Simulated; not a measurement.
**AlAs+ (doublet): one geometry, many settings**

Aim: run AlAs+ (doublet) at one geometry under a spread of methods and options, and see what each costs and gives.

Computed with an electronic-structure code, Gaussian basis. Level: the settings change from run to run.

26 further runs of the same task are left out: 4 for a known fault of the program, 9 that didn't finish, 13 set aside as unsound or not needed.

## Step 1: The system

The geometry is a PBE0/def2-TZVP stationary point (not a proven minimum) of the parent state, kept for this charge and spin. No spin-orbit coupling is included. The filled d shell of As may be among the frozen orbitals whatever the setting's name suggests; the logs give the count.

2 atoms, charge 1, spin multiplicity 2.

Atoms are counted from 1 here; the program's logs count them from 0.

Bond lengths: Al1–As2 2.305 Å.

## Step 2: MRCISD+Q(1,3)/6-31G

Input file in.yaml:

```yaml
crystal:
  periodic: [false, false, false]
  atoms:
    - {symbol: Al, position_ang: [0.000000, 0.000000, 0.000000]}
    - {symbol: As, position_ang: [0.000000, 0.000000, 2.305200]}
basis:
  gaussian: {orbitals: 6-31G, fitting: {mean_field: def2-universal-jkfit}}
total_charge: 1
magnetization: {spin_polarized: false, initial_magnetization: 1}
correlation: {method: fic_mrcisd_q, electrons: outside_noble_gas, active_space: {window: {electrons: 1, orbitals: 3}}}
```

Command:

```console
$ dft run in.yaml --threads 1 --pin off --events-out ev --progress --plain --max-ram 2393MiB
```

Output:

```text
Functional definition: HF
  name "HF"
  cite "Fock, Z. Phys. 61, 126 (1930) doi:10.1007/BF01340294"
  parent pbe
  exchange = exact_x
  correlation = 0
394 factors; integrals over basis functions are off by at most 2.6e-3 eV
mean field evaluation 1: about -67357.1007 eV, gradient 1.9e1 eV
mean field evaluation 2: about -67356.4995 eV, gradient 2.3e1 eV
mean field evaluation 4: about -67359.1304 eV, gradient 1.2e0 eV
mean field evaluation 8: about -67359.1574 eV, gradient 1.9e-6 eV
mean field evaluation 16: about -67359.1620 eV, gradient 4.2e-3 eV
mean field evaluation 32: about -67359.2407 eV, gradient 3.2e-2 eV
mean field evaluation 64: about -67358.6565 eV, gradient 1.3e0 eV
mean field evaluation 96: about -67358.5365 eV, gradient 1.1e-4 eV
mean field -67359.24070858 eV, -2475.4064383070 hartree, gradient 1.3e-6 eV, S^2 0.750000; 15 other end points of the search recorded, 0 dependent functions left out
reference -67359.24070858 eV, -2475.4064383070 hartree; 23, 22 occupied and 19, 20 virtual orbitals, 394 factors
state -67359.24070858 eV, -2475.4064383070 hartree
contracted CI cycle   1: correlation 0.00000000 eV, 0.0000000000 hartree, residual 8.44e0 eV
contracted CI cycle   2: correlation -1.82981014 eV, -0.0672442824 hartree, residual 1.89e0 eV
contracted CI cycle   3: correlation -1.98803945 eV, -0.0730591023 hartree, residual 8.39e-1 eV
contracted CI cycle   4: correlation -2.01718905 eV, -0.0741303303 hartree, residual 3.88e-1 eV
contracted CI cycle   5: correlation -2.02318792 eV, -0.0743507845 hartree, residual 2.41e-1 eV
contracted CI cycle   6: correlation -2.02708901 eV, -0.0744941470 hartree, residual 2.15e-1 eV
contracted CI cycle   7: correlation -2.03053594 eV, -0.0746208194 hartree, residual 1.79e-1 eV
contracted CI cycle   8: correlation -2.03167891 eV, -0.0746628227 hartree, residual 7.38e-2 eV
contracted CI cycle   9: correlation -2.03186805 eV, -0.0746697738 hartree, residual 3.62e-2 eV
contracted CI cycle  10: correlation -2.03192265 eV, -0.0746717803 hartree, residual 1.72e-2 eV
contracted CI cycle  11: correlation -2.03193132 eV, -0.0746720988 hartree, residual 5.37e-3 eV
contracted CI cycle  12: correlation -2.03193222 eV, -0.0746721316 hartree, residual 1.94e-3 eV
contracted CI cycle  13: correlation -2.03193233 eV, -0.0746721359 hartree, residual 7.49e-4 eV
contracted CI cycle  14: correlation -2.03193235 eV, -0.0746721365 hartree, residual 2.86e-4 eV
state -67359.24070858 eV, -2475.4064383070 hartree; corrected -67361.52011400 eV, -2475.4902049114 hartree
state -67359.16203866 eV, -2475.4035472407 hartree
contracted CI cycle   1: correlation 0.00000000 eV, 0.0000000000 hartree, residual 8.83e0 eV
contracted CI cycle   2: correlation -2.12599082 eV, -0.0781287218 hartree, residual 2.31e0 eV
contracted CI cycle   3: correlation -2.40052475 eV, -0.0882176575 hartree, residual 1.18e0 eV
contracted CI cycle   4: correlation -2.46519035 eV, -0.0905940745 hartree, residual 6.20e-1 eV
contracted CI cycle   5: correlation -2.48070968 eV, -0.0911643993 hartree, residual 2.74e-1 eV
contracted CI cycle   6: correlation -2.48480337 eV, -0.0913148395 hartree, residual 1.64e-1 eV
contracted CI cycle   7: correlation -2.48689974 eV, -0.0913918796 hartree, residual 1.52e-1 eV
contracted CI cycle   8: correlation -2.48823990 eV, -0.0914411299 hartree, residual 9.34e-2 eV
contracted CI cycle   9: correlation -2.48867556 eV, -0.0914571399 hartree, residual 5.51e-2 eV
contracted CI cycle  10: correlation -2.48890179 eV, -0.0914654536 hartree, residual 4.17e-2 eV
contracted CI cycle  11: correlation -2.48902178 eV, -0.0914698635 hartree, residual 3.03e-2 eV
contracted CI cycle  12: correlation -2.48906263 eV, -0.0914713644 hartree, residual 1.49e-2 eV
contracted CI cycle  13: correlation -2.48907324 eV, -0.0914717544 hartree, residual 8.23e-3 eV
contracted CI cycle  14: correlation -2.48907650 eV, -0.0914718741 hartree, residual 4.24e-3 eV
contracted CI cycle  15: correlation -2.48907719 eV, -0.0914718997 hartree, residual 1.70e-3 eV
contracted CI cycle  16: correlation -2.48907729 eV, -0.0914719032 hartree, residual 6.46e-4 eV
contracted CI cycle  17: correlation -2.48907731 eV, -0.0914719038 hartree, residual 2.77e-4 eV
state -67359.16203866 eV, -2475.4035472407 hartree; corrected -67362.09560232 eV, -2475.5113537171 hartree
state -67359.16203866 eV, -2475.4035472407 hartree; corrected -67362.09560232 eV, -2475.5113537171 hartree
WARN: 2 active orbitals are nearly empty or full. The corrections depend on them more than the energy does, and are more stable in an active space without them
WARN: the results are in doubt because another end's mean lies 0.079 eV lower, and its corrected mean 0.575 eV higher
Total energy: -67362.09560232 eV, -2475.5113537171 hartree
In doubt: another end's mean lies 0.079 eV lower, and its corrected mean 0.575 eV higher
```

Run time: 13 s. Hardware: 1 thread of Arm Neoverse V2, shared host.

From the report: 3 determinants; active occupations 1.00, 0.00, 0.00. The program marks this result as in doubt; its last lines say why.

## Step 3: MRCISD+Q(3,7)/cc-pVDZ

Input file in.yaml:

```yaml
crystal:
  periodic: [false, false, false]
  atoms:
    - {symbol: Al, position_ang: [0.000000, 0.000000, 0.000000]}
    - {symbol: As, position_ang: [0.000000, 0.000000, 2.305200]}
basis:
  gaussian: {orbitals: cc-pVDZ}
total_charge: 1
magnetization: {spin_polarized: false, initial_magnetization: 1}
correlation: {method: fic_mrcisd_q, electrons: outside_noble_gas, active_space: {window: {electrons: 3, orbitals: 7}}}
scf: {lower_state_search: light}
```

Launched as before.

Output:

```text
Functional definition: HF
  name "HF"
  cite "Fock, Z. Phys. 61, 126 (1930) doi:10.1007/BF01340294"
  parent pbe
  exchange = exact_x
  correlation = 0
511 factors; integrals over basis functions are off by at most 6.8e-4 eV
mean field evaluation 1: about -67366.7321 eV, gradient 1.7e1 eV
mean field evaluation 2: about -67366.7352 eV, gradient 1.7e1 eV
mean field evaluation 4: about -67368.4464 eV, gradient 1.4e0 eV
mean field evaluation 8: about -67368.5084 eV, gradient 2.5e-2 eV
mean field evaluation 16: about -67368.5083 eV, gradient 5.4e-4 eV
mean field evaluation 32: about -67366.7321 eV, gradient 1.7e1 eV
mean field evaluation 64: about -67368.6488 eV, gradient 1.5e-2 eV
mean field evaluation 96: about -67368.5083 eV, gradient 4.0e-2 eV
mean field evaluation 128: about -67368.5003 eV, gradient 2.6e0 eV
mean field evaluation 160: about -67368.1790 eV, gradient 3.1e0 eV
mean field evaluation 192: about -67368.5083 eV, gradient 1.0e-5 eV
mean field -67368.64716375 eV, -2475.7521191588 hartree, gradient 2.7e-6 eV, S^2 0.750000; 15 other end points of the search recorded, 0 dependent functions left out
reference -67368.64716375 eV, -2475.7521191588 hartree; 23, 22 occupied and 22, 23 virtual orbitals, 511 factors
state -67370.09728169 eV, -2475.8054100099 hartree
contracted CI cycle   1: correlation 0.00000000 eV, 0.0000000000 hartree, residual 1.03e1 eV
contracted CI cycle   2: correlation -2.59052431 eV, -0.0952000123 hartree, residual 2.36e0 eV
contracted CI cycle   3: correlation -2.75626929 eV, -0.1012910282 hartree, residual 8.35e-1 eV
contracted CI cycle   4: correlation -2.78198077 eV, -0.1022359075 hartree, residual 3.84e-1 eV
contracted CI cycle   5: correlation -2.78695322 eV, -0.1024186418 hartree, residual 1.55e-1 eV
contracted CI cycle   6: correlation -2.78775055 eV, -0.1024479432 hartree, residual 5.83e-2 eV
contracted CI cycle   7: correlation -2.78786195 eV, -0.1024520368 hartree, residual 2.17e-2 eV
contracted CI cycle   8: correlation -2.78787578 eV, -0.1024525454 hartree, residual 7.85e-3 eV
contracted CI cycle   9: correlation -2.78787755 eV, -0.1024526102 hartree, residual 2.67e-3 eV
contracted CI cycle  10: correlation -2.78787775 eV, -0.1024526177 hartree, residual 9.39e-4 eV
contracted CI cycle  11: correlation -2.78787778 eV, -0.1024526186 hartree, residual 3.20e-4 eV
state -67370.09728169 eV, -2475.8054100099 hartree; corrected -67373.14672661 eV, -2475.9174750440 hartree
Total energy: -67373.14672661 eV, -2475.9174750440 hartree
```

It took 12 s on 1 thread of Arm Neoverse V2, shared host.

From the report: 39 determinants; active occupations 1.00, 1.00, 1.00, 0.00, 0.00, 0.00, 0.00.

## Step 4: BCCD on UHF/cc-pVDZ

Input file in.yaml:

```yaml
crystal:
  periodic: [false, false, false]
  atoms:
    - {symbol: Al, position_ang: [0.000000, 0.000000, 0.000000]}
    - {symbol: As, position_ang: [0.000000, 0.000000, 2.305200]}
basis:
  gaussian: {orbitals: cc-pVDZ}
total_charge: 1
magnetization: {spin_polarized: true, initial_magnetization: 1}
correlation: {method: bccd, electrons: valence}
output: {forces: true}
```

Launched as before.

Output:

```text
Functional definition: HF
  name "HF"
  cite "Fock, Z. Phys. 61, 126 (1930) doi:10.1007/BF01340294"
  parent pbe
  exchange = exact_x
  correlation = 0
511 factors; integrals over basis functions are off by at most 6.8e-4 eV
mean field evaluation 1: about -67366.6948 eV, gradient 1.3e1 eV
mean field evaluation 2: about -67366.6980 eV, gradient 1.3e1 eV
mean field evaluation 4: about -67368.5742 eV, gradient 1.0e0 eV
mean field evaluation 8: about -67368.6178 eV, gradient 4.3e-1 eV
mean field evaluation 16: about -67370.3126 eV, gradient 6.2e-1 eV
mean field evaluation 32: about -67368.9011 eV, gradient 9.5e-2 eV
mean field evaluation 64: about -67368.6149 eV, gradient 4.3e-1 eV
mean field evaluation 96: about -67368.5890 eV, gradient 3.7e-1 eV
mean field evaluation 128: about -67366.0771 eV, gradient 1.4e1 eV
mean field evaluation 160: about -67369.2963 eV, gradient 1.8e0 eV
mean field evaluation 192: about -67364.7742 eV, gradient 3.0e0 eV
mean field evaluation 224: about -67368.5771 eV, gradient 3.4e-2 eV
mean field evaluation 256: about -67370.0195 eV, gradient 1.7e-3 eV
mean field evaluation 288: about -67368.7650 eV, gradient 2.4e-2 eV
mean field evaluation 320: about -67368.7651 eV, gradient 2.0e-2 eV
mean field evaluation 352: about -67368.7675 eV, gradient 9.2e-1 eV
mean field evaluation 384: about -67368.9071 eV, gradient 1.3e-3 eV
mean field evaluation 416: about -67367.0301 eV, gradient 5.9e-1 eV
mean field evaluation 448: about -67370.2797 eV, gradient 1.4e0 eV
mean field evaluation 480: about -67370.0195 eV, gradient 3.7e-4 eV
mean field evaluation 512: about -67367.9446 eV, gradient 1.5e0 eV
mean field evaluation 544: about -67368.5772 eV, gradient 3.0e-2 eV
mean field evaluation 576: about -67366.8678 eV, gradient 1.2e0 eV
mean field evaluation 608: about -67367.9429 eV, gradient 2.0e0 eV
mean field evaluation 640: about -67366.9091 eV, gradient 1.8e0 eV
mean field evaluation 672: about -67365.5350 eV, gradient 3.9e-2 eV
mean field evaluation 704: about -67365.6397 eV, gradient 2.2e0 eV
mean field evaluation 736: about -67365.1028 eV, gradient 1.3e0 eV
mean field evaluation 768: about -67365.3959 eV, gradient 5.5e-2 eV
mean field evaluation 800: about -67365.0247 eV, gradient 2.7e0 eV
mean field evaluation 832: about -67370.3360 eV, gradient 1.0e-1 eV
mean field evaluation 864: about -67368.0076 eV, gradient 5.5e0 eV
mean field evaluation 896: about -67370.3365 eV, gradient 1.6e-4 eV
mean field evaluation 928: about -67368.9071 eV, gradient 4.0e-3 eV
mean field evaluation 960: about -67368.9648 eV, gradient 4.2e0 eV
mean field evaluation 992: about -67368.7652 eV, gradient 7.5e-4 eV
mean field evaluation 1024: about -67369.6651 eV, gradient 1.4e-1 eV
mean field evaluation 1056: about -67368.0222 eV, gradient 5.8e0 eV
mean field -67370.33651774 eV, -2475.8142017729 hartree, gradient 2.4e-6 eV, S^2 1.799031; 17 other end points of the search recorded, 0 dependent functions left out
determinant -67370.33651774 eV, -2475.8142017729 hartree, with singles and doubles -67373.69531661 eV, -2475.9376353547 hartree
determinant -67370.01949469 eV, -2475.8025513905 hartree, with singles and doubles -67373.51268668 eV, -2475.9309238283 hartree
determinant -67369.66383847 eV, -2475.7894812655 hartree, with singles and doubles -67373.41366167 eV, -2475.9272847264 hartree
determinant -67368.90707960 eV, -2475.7616708902 hartree, with singles and doubles -67372.92999409 eV, -2475.9095102708 hartree
determinant -67368.76518163 eV, -2475.7564562357 hartree, with singles and doubles -67372.66009851 eV, -2475.8995917911 hartree
determinant -67368.57695851 eV, -2475.7495391638 hartree, with singles and doubles -67372.98256034 eV, -2475.9114420446 hartree
determinant -67367.97969848 eV, -2475.7275902625 hartree, with singles and doubles -67371.91940103 eV, -2475.8723716608 hartree
determinant -67367.12093415 eV, -2475.6960312553 hartree, with singles and doubles -67370.52319914 eV, -2475.8210621875 hartree
determinant -67367.06412004 eV, -2475.6939433754 hartree, with singles and doubles -67370.35158760 eV, -2475.8147555799 hartree
determinant -67370.33651774 eV, -2475.8142017729 hartree, with singles and doubles -67373.70623188 eV, -2475.9380364834 hartree
determinant -67370.01949469 eV, -2475.8025513905 hartree, with singles and doubles -67373.54053013 eV, -2475.9319470563 hartree
determinant -67369.66383847 eV, -2475.7894812655 hartree, with singles and doubles -67373.43548224 eV, -2475.9280866177 hartree
14 core orbitals not correlated: weight in the atoms' cores, before any rotation towards them, 1.000 or more for the frozen orbitals, at most 0.000 for the correlated occupied ones
reference -67370.33651774 eV, -2475.8142017729 hartree; 9, 8 occupied and 22, 23 virtual orbitals, 511 factors
second order -2.67465139 eV of doubles, -0.00000000 eV of singles
cycle   1  -3.36503714 eV  change    4.7e-3 eV  update   8.1e-3
cycle   2  -3.36298150 eV  change    2.1e-3 eV  update   2.1e-3
cycle   3  -3.36302779 eV  change   -4.6e-5 eV  update   1.5e-3
cycle   4  -3.36357978 eV  change   -5.5e-4 eV  update   1.0e-3
cycle   5  -3.36504959 eV  change   -1.5e-3 eV  update   7.4e-4
cycle   6  -3.36562163 eV  change   -5.7e-4 eV  update   4.3e-4
cycle   7  -3.36589214 eV  change   -2.7e-4 eV  update   2.8e-4
cycle   8  -3.36607554 eV  change   -1.8e-4 eV  update   1.7e-4
cycle   9  -3.36608123 eV  change   -5.7e-6 eV  update   7.2e-5
cycle  10  -3.36610667 eV  change   -2.5e-5 eV  update   3.3e-5
cycle  11  -3.36610641 eV  change    2.7e-7 eV  update   1.6e-5
cycle  12  -3.36611033 eV  change   -3.9e-6 eV  update   6.0e-6
cycle  13  -3.36611026 eV  change    6.7e-8 eV  update   2.0e-6
cycle  14  -3.36611013 eV  change    1.3e-7 eV  update   8.7e-7
cycle  15  -3.36611025 eV  change   -1.2e-7 eV  update   3.5e-7
WARN: the results are in doubt because among natural orbitals full CI differs from the method by +0.309 eV
the calculation of the forces begins
mean field evaluation 1088: about -67370.3332 eV, gradient 2.6e-2 eV
Total energy: -67373.70262800 eV, -2475.9379040430 hartree
Atom 0 at     0.000000     0.000000     0.000000 Å, force     0.000000     0.000000    -2.265935 eV/Å
Atom 1 at     0.000000     0.000000     2.305200 Å, force     0.000000     0.000000     2.265934 eV/Å
Dipole moment:     0.000000    -0.000000    -0.973050 e Å
In doubt: among natural orbitals full CI differs from the method by +0.309 eV
```

Wall time 19 s (1 thread of Arm Neoverse V2, shared host).

From the report: ⟨S²⟩ of the determinant 1.799 (pure doublet: 0.75); correlation -3.3661 eV; largest double amplitude 0.11. The determinant is far from a pure spin state, so its energy mixes those of several spin states (harmless only where they are near-degenerate, as at dissociation). The program marks this result as in doubt; its last lines say why.

[end of part 1 of 2]
